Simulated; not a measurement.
**ScPt3: LAPW beside PAW**

Does the method matter for ScPt3? The same cell, functional and mesh are run with LAPW, all electrons, frozen-core PAW and all-electron PAW on datasets made for the crystal.

Method: DFT PBE, scalar-relativistic.

**1. Starting point**

It takes space group Pm-3m (No. 221, cubic). Conventional cell: a = 3.954 Å, b = 3.954 Å, c = 3.954 Å, α = 90.00°, β = 90.00°, γ = 90.00°. Sc (site symmetry m-3m) has 12 Pt at 2.80 Å as nearest neighbours. Pt (site symmetry 4/mmm) has 4 Sc at 2.80 Å and 8 Pt at 2.80 Å as nearest neighbours.

Structure file:

```
CELL_PARAMETERS angstrom
3.95400 0.00000 0.00000
0.00000 3.95400 0.00000
0.00000 0.00000 3.95400
ATOMIC_POSITIONS crystal
Sc 0.00000 0.00000 0.00000
Pt 0.00000 0.50000 0.50000
Pt 0.50000 0.00000 0.50000
Pt 0.50000 0.50000 0.00000
```

The cell comes from a crystallographic database entry that wasn't checked; take it as a given geometry, which may be far from equilibrium.

Atoms are numbered in the order of the input: Sc1, Pt2, Pt3, Pt4.

**2. LAPW, all electrons**

The input, input.yaml:

```yaml
crystal:
  lattice:
    - [3.954, 0.0, 0.0]
    - [0.0, 3.954, 0.0]
    - [0.0, 0.0, 3.954]
  atoms:
    - { symbol: Sc, position: [0.0, 0.0, 0.0] }
    - { symbol: Pt, position: [0.0, 0.5, 0.5] }
    - { symbol: Pt, position: [0.5, 0.0, 0.5] }
    - { symbol: Pt, position: [0.5, 0.5, 0.0] }
kpoints:
  mp_grid: { grid: [10, 10, 10] }
  band_path:
    path:
      - [0.0, 0.0, 0.0]
      - [0.0, 0.5, 0.0]
      - [0.5, 0.5, 0.0]
      - [0.0, 0.0, 0.0]
      - [0.5, 0.5, 0.5]
      - [0.0, 0.5, 0.0]
      - [0.5, 0.5, 0.5]
      - [0.5, 0.5, 0.0]
    npoints: 8
scf:
  occupations: { method: fermi_dirac, width: 0.08 }
hamiltonian:
  xc: pbe
  pseudopotentials: { kind: all_electron, lapw: { basis_error: 0.001 } }
output:
  forces: true
  stress: true
  eigenvalues: true
  populations: true
  dos: { projected: true, de: 0.2, e_range: [-14, 8] }
```

The program printed:

```text
Sc: projections on atomic orbitals take those of the free atom 1s2 2s2 2p6 3s2 3p6 3d1 4s2, of charge +0.00 (hamiltonian.pseudopotentials.projection_atoms)
Pt: projections on atomic orbitals take those of the free atom 1s2 2s2 2p6 3s2 3p6 3d10 4s2 4p6 4d10 4f14 5s2 5p6 5d9 6s1, of charge +0.00 (hamiltonian.pseudopotentials.projection_atoms)
LAPW: plane waves up to 8.342 Å⁻¹, error target 1.0e-3 eV per atom; small_component_spin mean_spin; Sc in spheres of 1.398 Å, 11 of its electrons in bands, Dirac shells []; Pt in spheres of 1.398 Å, 42 of its electrons in bands, Dirac shells []
Engine: dft
Pseudopotentials: kind: all_electron
Pseudopotential: Sc, LAPW, valence charge 11, Koelling and Harmon's equation, gaussian nucleus
Pseudopotential: Pt, LAPW, valence charge 42, Koelling and Harmon's equation, gaussian nucleus
Functional definition: PBE
  parameter kappa = 0.804
  parameter beta = 0.06672455060314922
  exchange = pbe_x(kappa = kappa, mu = beta*pi^2/3)
  correlation = pbe_c(beta = beta)
Crystal: 4 atoms, lattice volume = 61.817 Å³
Basis set: ecut = 265.1275444821828 eV, 619 PW (Γ), exchange–correlation at level 2
Bands: 83, of which v1, the nominal top of the filled ones, is band 69 counted from 1 (68 counted from 0)
Symmetry: 48 space group operations
Space group: Pm-3m (ITA 221), of the structure as read, at distance tolerance 4.0e-5 Å
k-points: 56 of 1000
Non-local potential: Sc, projectors of the file, none
Non-local potential: Pt, projectors of the file, none
Initial density: superposition of atomic densities (chi_scale 0.1, normalization cell, long waves kept (reshape's long-wave potential 0.00 eV rms))
Initial wavefunctions: plane waves of lowest kinetic energy (no species holds an atomic orbital)
Functional: x = pbe(κ = 0.804, μ = 0.2195149727645171), c = pbe(β = 0.06672455060314922)
iter 1 solved again at ethr=2.41e-3 eV; its pass at ethr=1.00e-1 eV (dr2=3.30e0 eV) is discarded
SCF iter   1: F=—  HF=-1523674.034687 eV  |F-HF|=—  |Δ(HF+E_count)|=         —  Δρ=5.26e-2  dr2=3.30e0  ethr=2.41e-3  ⟨swp⟩=2.0  Hψ=28851  notcnv=0
preconditioner: auto → Kerker (q_TF=auto, 3.115 Å⁻¹)  [metal: Δε(μ)=0.031 eV  Ē_g=14.224 eV  σ=0.080 eV  W_gap=0.10  n_scr=26 (ndim 8)  ℏωp=29.5 eV  f_vac=0.000  D(μ)=1.93/eV (n_scr^D=18)]
SCF iter   2: F=—  HF=-1523672.899319 eV  |F-HF|=—  |Δ(HF+E_count)|=    1.14e0  Δρ=2.93e-2  dr2=1.06e0  ethr=2.41e-3  ⟨swp⟩=2.8  Hψ=13714  notcnv=0
iter 3 solved again at ethr=5.56e-5 eV; its pass at ethr=7.71e-4 eV (dr2=7.61e-2 eV) is discarded
SCF iter   3: F=—  HF=-1523671.722118 eV  |F-HF|=—  |Δ(HF+E_count)|=    1.18e0  Δρ=1.07e-2  dr2=7.62e-2  ethr=5.56e-5  ⟨swp⟩=2.0  Hψ=23888  notcnv=0
SCF iter   4: F=—  HF=-1523671.687553 eV  |F-HF|=—  |Δ(HF+E_count)|=         —  Δρ=4.08e-3  dr2=2.57e-2  ethr=5.56e-5  ⟨swp⟩=2.0  Hψ=13768  notcnv=0
the basis was enlarged: its passes take 1.5 MiB over the memory plan, 1 of 1 planned eigensolver slots
SCF iter   5: F=—  HF=-1523671.675225 eV  |F-HF|=—  |Δ(HF+E_count)|=   1.23e-2  Δρ=3.53e-3  dr2=1.56e-2  ethr=1.87e-5  ⟨swp⟩=2.0  Hψ=13164  notcnv=0
SCF iter   6: F=—  HF=-1523671.673328 eV  |F-HF|=—  |Δ(HF+E_count)|=   1.90e-3  Δρ=1.34e-3  dr2=1.96e-3  ethr=1.14e-5  ⟨swp⟩=2.0  Hψ=13317  notcnv=0
SCF iter   7: F=—  HF=-1523671.672760 eV  |F-HF|=—  |Δ(HF+E_count)|=   5.68e-4  Δρ=3.91e-4  dr2=1.15e-4  ethr=1.43e-6  ⟨swp⟩=2.1  Hψ=13665  notcnv=0
SCF iter   8: F=—  HF=-1523671.672673 eV  |F-HF|=—  |Δ(HF+E_count)|=   8.64e-5  Δρ=1.73e-4  dr2=2.56e-5  ethr=8.41e-8  ⟨swp⟩=2.1  Hψ=13667  notcnv=0
SCF iter   9: F=—  HF=-1523671.672672 eV  |F-HF|=—  |Δ(HF+E_count)|=   1.20e-6  Δρ=3.76e-5  dr2=7.83e-7  ethr=1.87e-8  ⟨swp⟩=2.0  Hψ=13662  notcnv=0
SCF iter  10: F=—  HF=-1523671.672672 eV  |F-HF|=—  |Δ(HF+E_count)|=   2.18e-7  Δρ=1.09e-5  dr2=8.04e-8  ethr=5.72e-10  ⟨swp⟩=2.1  Hψ=13674  notcnv=0
SCF iter  11: F=-1523671.672672 eV  HF=-1523671.672672 eV  |F-HF|=7.10e-8  |Δ(HF+E_count)|=   6.75e-9  Δρ=5.32e-6  dr2=4.41e-8  ethr=5.87e-11  ⟨swp⟩=2.0  Hψ=13662  notcnv=0
SCF 1 converged in 11 iterations: F = -1523671.672672 eV  dr2 = 4.41e-8
NSCF: frozen V_eff on 57 k-points
SCF converged after 11 iterations
Free energy (F): -1523671.672672 eV
Harris-Foulkes:  -1523671.672672 eV  (|F-HF|=7.10e-8)
Internal energy: -1523671.622423 eV  (E = F + TS)
E sigma→0 (E₀):  -1523671.647547 eV
Entropy (-TS):   -0.050249 eV (-12.562 meV/atom)
Fermi energy:    25.020371 eV
--- Per-component energies (eV) ---
  E_band       = -10388.095981
  E_kinetic    = 1727657.557327
  E_xc         = -30149.285832
  E_electrostatic = -3221179.893917  (all electrons and nuclei)
  E_smearing   = -0.050249  (= −TS)
  E_closure    = 0.000000  (closes the sum)
  E_atoms      = -1523644.647287  (free atoms, spherical and without spin; not in F)
  Σ components = -1523671.672672   (vs F -1523671.672672, Δ=0.00e0)
  Basis errors (estimates in eV, not in F): energy 1.7e-4 per atom: plane waves 1.3e-4 (9.4e-5 summed), levels above the bands 7.4e-71, relativity 6.0e-8, radial functions 4.4e-5, core shells 4.0e-7; eigenvalues (radial functions only) 1.7e-6; not estimated: angular momenta, meshes, grids; target (lapw.basis_error) 1.0e-3; muffin-tin radii Sc 1.398 Å, Pt 1.398 Å
--- Forces (eV/Å), atoms counted from 1 ---
  atom   1  Sc    -0.00000000     0.00000000     0.00000000
  atom   2  Pt     0.00000000     0.00000000    -0.00000000
  atom   3  Pt    -0.00000000    -0.00000000    -0.00000000
  atom   4  Pt    -0.00000000    -0.00000000     0.00000000
  max |Σ_I F_I| component: 2.30e-30 eV/Å
--- Stress (GPa, compression-positive) ---
        8.557528       0.000000       0.000000
        0.000000       8.557528       0.000000
        0.000000       0.000000       8.557528
  P = ⅓ Tr σ = 8.5575 GPa (85.575 kbar)
--- Band table (eV; the first three rows and the last of 56) ---
  k-point 0: bands = ["-278.1253", "-278.1253", "-278.1253", "-278.1253", "-278.1253", "-278.1253", "-278.1188", "-278.1188", "-278.1188", "-278.1033", "-278.1033", "-278.1033", "-278.0642", "-278.0642", "-278.0642", "-73.3315", "-73.3020", "-73.3020", "-41.8746", "-41.8746", "-41.8746", "-41.8654", "-41.8636", "-41.8636", "-41.8406", "-41.8406", "-41.8406", "-41.8398", "-41.8398", "-41.8398", "-41.8312", "-41.8312", "-41.8312", "-41.8308", "-41.8308", "-41.8308", "-41.8117", "-41.8117", "-41.8117", "-27.6948", "-27.6948", "-27.6948", "-27.5061", "-27.5061", "-27.5061", "-27.4031", "-27.4031", "-27.4031", "-23.9389", "-2.5963", "-2.5963", "-2.5963", "15.8926", "18.6540", "18.9431", "18.9431", "19.2073", "19.2073", "19.2073", "22.2505", "22.2505", "22.2505", "23.9771", "23.9771", "25.0292", "25.5304", "25.5304", "25.5304", "27.4759", "27.4759", "27.4759", "28.4065", "28.4065", "29.4911", "29.4911", "29.4911", "34.2094", "34.2094", "36.3265", "36.3265", "36.3265", "37.6054", "37.6054"]
  k-point 1: bands = ["-278.1253", "-278.1253", "-278.1253", "-278.1253", "-278.1253", "-278.1253", "-278.1188", "-278.1188", "-278.1188", "-278.1033", "-278.1033", "-278.1033", "-278.0642", "-278.0642", "-278.0642", "-73.3309", "-73.3026", "-73.3020", "-41.8746", "-41.8746", "-41.8746", "-41.8653", "-41.8636", "-41.8636", "-41.8406", "-41.8405", "-41.8405", "-41.8399", "-41.8399", "-41.8398", "-41.8312", "-41.8312", "-41.8312", "-41.8308", "-41.8308", "-41.8308", "-41.8117", "-41.8117", "-41.8117", "-27.6908", "-27.6908", "-27.6883", "-27.5072", "-27.5072", "-27.5063", "-27.4109", "-27.4061", "-27.4061", "-23.9379", "-2.6022", "-2.5972", "-2.5972", "16.0230", "18.7348", "18.9933", "19.0507", "19.2517", "19.2870", "19.2870", "22.1776", "22.2837", "22.2837", "23.8698", "23.9876", "24.9160", "25.0419", "25.0419", "25.5307", "26.6815", "27.6599", "27.6599", "28.3487", "28.5568", "29.4806", "29.7008", "29.7008", "33.7869", "34.6907", "36.4143", "36.4143", "36.5848", "37.4259", "37.7303"]
  k-point 2: bands = ["-278.1253", "-278.1253", "-278.1253", "-278.1253", "-278.1253", "-278.1253", "-278.1188", "-278.1188", "-278.1188", "-278.1033", "-278.1033", "-278.1033", "-278.0642", "-278.0642", "-278.0642", "-73.3290", "-73.3044", "-73.3020", "-41.8746", "-41.8746", "-41.8746", "-41.8652", "-41.8637", "-41.8636", "-41.8406", "-41.8405", "-41.8405", "-41.8399", "-41.8399", "-41.8398", "-41.8312", "-41.8312", "-41.8312", "-41.8308", "-41.8308", "-41.8308", "-41.8117", "-41.8117", "-41.8117", "-27.6795", "-27.6795", "-27.6692", "-27.5107", "-27.5107", "-27.5071", "-27.4333", "-27.4140", "-27.4140", "-23.9351", "-2.6177", "-2.5997", "-2.5997", "16.4023", "18.9590", "19.1278", "19.3618", "19.3784", "19.5239", "19.5239", "21.9768", "22.3606", "22.3606", "23.5651", "24.0023", "24.1431", "24.1431", "24.5928", "25.2571", "25.5315", "27.5937", "27.5937", "28.1919", "28.4879", "29.4545", "30.4770", "30.4770", "33.0431", "35.3786", "36.3430", "36.3430", "36.9394", "37.3699", "38.3389"]
  k-point 55: bands = ["-278.1253", "-278.1253", "-278.1253", "-278.1253", "-278.1253", "-278.1253", "-278.1188", "-278.1188", "-278.1188", "-278.1033", "-278.1033", "-278.1033", "-278.0642", "-278.0642", "-278.0642", "-73.3117", "-73.3117", "-73.3117", "-41.8757", "-41.8757", "-41.8723", "-41.8642", "-41.8642", "-41.8642", "-41.8406", "-41.8406", "-41.8406", "-41.8398", "-41.8398", "-41.8398", "-41.8322", "-41.8322", "-41.8322", "-41.8298", "-41.8298", "-41.8298", "-41.8127", "-41.8111", "-41.8111", "-27.7964", "-27.6556", "-27.6556", "-27.6556", "-27.4273", "-27.4273", "-27.4049", "-27.4049", "-27.4049", "-23.9339", "-2.6218", "-2.6218", "-2.6218", "18.4748", "18.4748", "18.4748", "19.1536", "21.2829", "21.2829", "21.2829", "22.2116", "22.2116", "22.2116", "22.8545", "22.8545", "24.6798", "25.0804", "25.0804", "25.0804", "25.4183", "25.4183", "25.4183", "27.6968", "27.6968", "27.6968", "28.9944", "28.9944", "32.0655", "32.0655", "32.0655", "35.6236", "39.3527", "39.3527", "39.3527"]
--- Löwdin populations: 4 sites ---
  site symbol       q [e]
     0     Sc     20.8379
     1     Pt     77.8918
     2     Pt     77.8918
     3     Pt     77.8918
  spilling = 0.001909 (of n_electrons = 255.000000)
```

Run time: 2.2 min. Hardware: 1 thread, shared host.

This run gives: pressure 8.56 GPa; no gap.

Levels at the path's labelled points, in eV from the Fermi level:

```csv
point,band 65,band 66,band 67,band 68,band 69,band 70,band 71
Γ,0.01,0.51,0.51,0.51,2.46,2.46,2.46
X,-1.99,-1.99,-1.96,-0.81,0.51,1.75,1.75
M,-2.42,-2.42,-1.65,-1.64,-1.12,1.99,1.99
Γ,0.01,0.51,0.51,0.51,2.46,2.46,2.46
R,-0.34,0.06,0.06,0.06,0.40,0.40,0.40
X,-1.99,-1.99,-1.96,-0.81,0.51,1.75,1.75
R,-0.34,0.06,0.06,0.06,0.40,0.40,0.40
M,-2.42,-2.42,-1.65,-1.64,-1.12,1.99,1.99
```

States per cell in windows of 1 eV (zero at the Fermi level; grid of 0.20 eV, so sharp peaks spill over the borders):

```csv
from,to,total,Pt 5d,Sc 3d,Pt 6s
-10,-9,0.00,0.00,0.00,0.00
-9,-8,0.19,0.01,0.00,0.13
-8,-7,0.50,0.05,0.01,0.35
-7,-6,1.37,0.56,0.07,0.66
-6,-5,5.31,4.05,0.34,0.67
-5,-4,5.11,4.57,0.23,0.16
-4,-3,5.64,5.00,0.22,0.26
-3,-2,6.21,5.41,0.40,0.27
-2,-1,5.19,4.64,0.26,0.14
-1,0,3.32,2.32,0.40,0.16
0,1,1.10,0.86,0.08,0.05
1,2,1.20,0.34,0.40,0.23
2,3,5.72,1.37,3.49,0.51
3,4,2.44,0.24,1.90,0.11
4,5,1.14,0.13,0.74,0.05
```

**3. Frozen-core PAW**

input.yaml, as its differences from that of step 2:

```diff
@@ -27,3 +27,3 @@
   xc: pbe
-  pseudopotentials: { kind: all_electron, lapw: { basis_error: 0.001 } }
+  pseudopotentials: { kind: paw }
 output:
@@ -32,3 +32,5 @@
   eigenvalues: true
+  efg: { contact_densities: true }
   populations: true
+  bader: true
   dos: { projected: true, de: 0.2, e_range: [-14, 8] }
```

The program printed:

```text
Pt: output.efg is read without spin–orbit coupling, which moves field gradients at and beside such atoms by some per cent and up to a factor of two; PAW files take it under magnetization.noncollinear and magnetization.spin_orbit
Engine: dft
Pseudopotentials: kind: paw
Pseudopotential: Sc, paw, valence charge 11, recommended cutoff 420 eV (normal)
Pseudopotential: Pt, paw, valence charge 18, recommended cutoff 420 eV (normal)
Functional definition: PBE
  parameter kappa = 0.804
  parameter beta = 0.06672455060314922
  exchange = pbe_x(kappa = kappa, mu = beta*pi^2/3)
  correlation = pbe_c(beta = beta)
Crystal: 4 atoms, lattice volume = 61.817 Å³
Basis set: ecut = 420 eV, 1213 PW (Γ), exchange–correlation on 54×54×54 points (8 copies of the dense FFT grid, shifted against one another)
Bands: 39, of which v1, the nominal top of the filled ones, is band 33 counted from 1 (32 counted from 0)
Symmetry: 48 space group operations
Space group: Pm-3m (ITA 221), of the structure as read, at distance tolerance 4.0e-5 Å
k-points: 56 of 1000
Non-local potential: Sc, projectors of the file, l = 0: 3, l = 1: 2, l = 2: 3, l = 3: 1
Non-local potential: Pt, projectors of the file, l = 0: 3, l = 1: 2, l = 2: 2, l = 3: 1
PAW form: soft (Blöchl's): semilocal exchange-correlation on the pseudo side does not see the compensation charge
PAW one-centre angular grid: Sc, 590 points (default); XC on 64 Gauss nodes
PAW one-centre angular grid: Pt, 590 points (default); XC on 64 Gauss nodes
Initial density: superposition of atomic densities (neutral atoms: chi_scale 0, normalization atom), corrected by the library's trained network
Initial wavefunctions: pseudopotential atomic-orbital guess
Functional: x = pbe(κ = 0.804, μ = 0.2195149727645171), c = pbe(β = 0.06672455060314922)
SCF iter   1: F=—  HF=-39709.002360 eV  |F-HF|=—  |Δ(HF+E_count)|=         —  Δρ=4.15e-3  dr2=1.81e-2  ethr=1.77e-3  ⟨swp⟩=5.0  Hψ=6804  notcnv=0
preconditioner: auto → Kerker (q_TF=auto, 2.751 Å⁻¹)  [metal: Δε(μ)=0.027 eV  Ē_g=10.056 eV  σ=0.080 eV  W_gap=0.08  n_scr=18 (ndim 8)  ℏωp=29.5 eV  f_vac=0.000  D(μ)=2.33/eV (n_scr^D=18)]
SCF iter   2: F=—  HF=-39709.003957 eV  |F-HF|=—  |Δ(HF+E_count)|=   1.60e-3  Δρ=2.39e-3  dr2=6.85e-3  ethr=2.79e-5  ⟨swp⟩=1.9  Hψ=3098  notcnv=0
SCF iter   3: F=—  HF=-39709.003178 eV  |F-HF|=—  |Δ(HF+E_count)|=   7.79e-4  Δρ=4.23e-4  dr2=2.25e-4  ethr=1.05e-5  ⟨swp⟩=1.8  Hψ=2429  notcnv=0
SCF iter   4: F=—  HF=-39709.003130 eV  |F-HF|=—  |Δ(HF+E_count)|=   4.80e-5  Δρ=9.39e-5  dr2=6.26e-6  ethr=3.46e-7  ⟨swp⟩=2.0  Hψ=3031  notcnv=0
SCF iter   5: F=—  HF=-39709.003103 eV  |F-HF|=—  |Δ(HF+E_count)|=   2.69e-5  Δρ=2.53e-5  dr2=3.84e-7  ethr=9.62e-9  ⟨swp⟩=2.0  Hψ=3068  notcnv=0
SCF iter   6: F=-39709.003103 eV  HF=-39709.003103 eV  |F-HF|=2.50e-8  |Δ(HF+E_count)|=   1.50e-8  Δρ=7.41e-6  dr2=4.12e-8  ethr=1.54e-10  ⟨swp⟩=5.5  Hψ=7598  notcnv=0
SCF 1 converged in 6 iterations: F = -39709.003103 eV  dr2 = 4.12e-8
NSCF: frozen V_eff on 57 k-points
SCF converged after 6 iterations
Free energy (F): -39709.003103 eV
Harris-Foulkes:  -39709.003103 eV  (|F-HF|=2.50e-8)
Internal energy: -39708.952800 eV  (E = F + TS)
E sigma→0 (E₀):  -39708.977952 eV
Entropy (-TS):   -0.050303 eV (-12.576 meV/atom)
Fermi energy:    20.879428 eV
--- Per-component energies (eV) ---
  E_band       = -556.679851
  E_kinetic    = 2182.324117
  E_local      = -5385.875512  (includes V_loc(G=0)·N_el)
  E_nonlocal   = 677.879432
  E_hartree    = 1997.784907
  E_xc         = -895.005322
  E_vxc        = -1044.808342  (∫ρ·V_xc dr)
  E_paw        = -29317.012809  (= ΣΔE_a)
  E_vpaw       = -981.756158  (= ΣTr[D̂ρ^β])
  E_aug_tail   = 0.000610  (compensation charges beyond the density's cutoff)
  E_ewald      = -8969.048222
  E_smearing   = -0.050303  (= −TS)
  E_closure    = 0.000000  (closes the sum)
  Σ components = -39709.003103   (vs F -39709.003103, Δ=0.00e0)
--- Forces (eV/Å), atoms counted from 1 ---
  atom   1  Sc    -0.00000000    -0.00000000     0.00000000
  atom   2  Pt     0.00000000     0.00000000     0.00000000
  atom   3  Pt     0.00000000    -0.00000000     0.00000000
  atom   4  Pt     0.00000000     0.00000000    -0.00000000
  max |Σ_I F_I| component: 2.01e-28 eV/Å
--- Stress (GPa, compression-positive) ---
        8.569522       0.000000       0.000000
       -0.000000       8.569522       0.000000
        0.000000       0.000000       8.569522
  P = ⅓ Tr σ = 8.5695 GPa (85.695 kbar)
--- PAW observables at the nuclei: V_zz in 10²¹ V/m², potentials from the cell's mean, atoms counted from 1 ---
  atom   1  Sc V_zz =    +0.000000   η = 0.0000   by run symmetry: forbidden
            electrostatic potential = -2384.460459 V   contact ρ = 48561.318995 e/Å³
  atom   2  Pt V_zz =    -5.970781   η = 0.0000   by run symmetry: allowed
            electrostatic potential = -16125.491157 V   contact ρ = 12084568.974444 e/Å³
  atom   3  Pt V_zz =    -5.970781   η = 0.0000   by run symmetry: allowed
            electrostatic potential = -16125.491157 V   contact ρ = 12084568.974444 e/Å³
  atom   4  Pt V_zz =    -5.970781   η = 0.0000   by run symmetry: allowed
            electrostatic potential = -16125.491157 V   contact ρ = 12084568.974444 e/Å³
--- Band table (eV; the first three rows and the last of 56) ---
  k-point 0: bands = ["-77.4723", "-77.4428", "-77.4428", "-31.8385", "-31.8385", "-31.8385", "-31.6502", "-31.6502", "-31.6502", "-31.5469", "-31.5469", "-31.5469", "-28.0763", "-6.7345", "-6.7345", "-6.7345", "11.7540", "14.5149", "14.8035", "14.8035", "15.0672", "15.0672", "15.0672", "18.1090", "18.1090", "18.1090", "19.8363", "19.8363", "20.8876", "21.3890", "21.3890", "21.3890", "23.3383", "23.3383", "23.3383", "24.2660", "24.2660", "25.3507", "25.3507"]
  k-point 1: bands = ["-77.4717", "-77.4434", "-77.4428", "-31.8345", "-31.8345", "-31.8320", "-31.6514", "-31.6514", "-31.6505", "-31.5547", "-31.5499", "-31.5499", "-28.0753", "-6.7405", "-6.7355", "-6.7355", "11.8844", "14.5957", "14.8538", "14.9112", "15.1116", "15.1469", "15.1469", "18.0361", "18.1422", "18.1422", "19.7290", "19.8468", "20.7745", "20.9011", "20.9011", "21.3893", "22.5434", "23.5212", "23.5212", "24.2083", "24.4168", "25.3402", "25.5610"]
  k-point 2: bands = ["-77.4699", "-77.4453", "-77.4428", "-31.8232", "-31.8232", "-31.8130", "-31.6549", "-31.6549", "-31.6513", "-31.5771", "-31.5578", "-31.5578", "-28.0726", "-6.7560", "-6.7380", "-6.7380", "12.2637", "14.8199", "14.9882", "15.2222", "15.2383", "15.3837", "15.3837", "17.8358", "18.2192", "18.2192", "19.4246", "19.8617", "20.0027", "20.0027", "20.4515", "21.1188", "21.3902", "23.4541", "23.4541", "24.0515", "24.3482", "25.3142", "26.3380"]
  k-point 55: bands = ["-77.4526", "-77.4526", "-77.4526", "-31.9396", "-31.7997", "-31.7997", "-31.7997", "-31.5708", "-31.5708", "-31.5491", "-31.5491", "-31.5491", "-28.0713", "-6.7601", "-6.7601", "-6.7601", "14.3357", "14.3357", "14.3357", "15.0132", "17.1411", "17.1411", "17.1411", "18.0710", "18.0710", "18.0710", "18.7130", "18.7130", "20.5424", "20.9387", "20.9387", "20.9387", "21.2793", "21.2793", "21.2793", "23.5561", "23.5561", "23.5561", "24.8537"]
--- Löwdin populations: 4 sites ---
  site symbol       q [e]
     0     Sc     10.8400
     1     Pt     17.8813
     2     Pt     17.8813
     3     Pt     17.8813
  spilling = 0.007940 (of n_electrons = 65.000000)
--- Bader charges: 4 sites ---
  site symbol  charge [e]  shift [e]
     0     Sc      1.6216     0.0001
     1     Pt     -0.5406     0.0000
     2     Pt     -0.5405     0.0000
     3     Pt     -0.5405     0.0000
  estimated error of the sums over rays = 3.0e-4 e
```

It took 24 s on 1 thread, shared host.

Result: pressure 8.57 GPa; no gap; Vzz Sc1 0 (by symmetry or below 0.004), Pt2 -5.97 (η = 0.00) (10²¹ V/m²).

```csv
atom,Bader charge (e),basin volume (Å³)
Sc1,+1.62,9.10
Pt2,-0.54,17.57
```

[end of part 1 of 2]
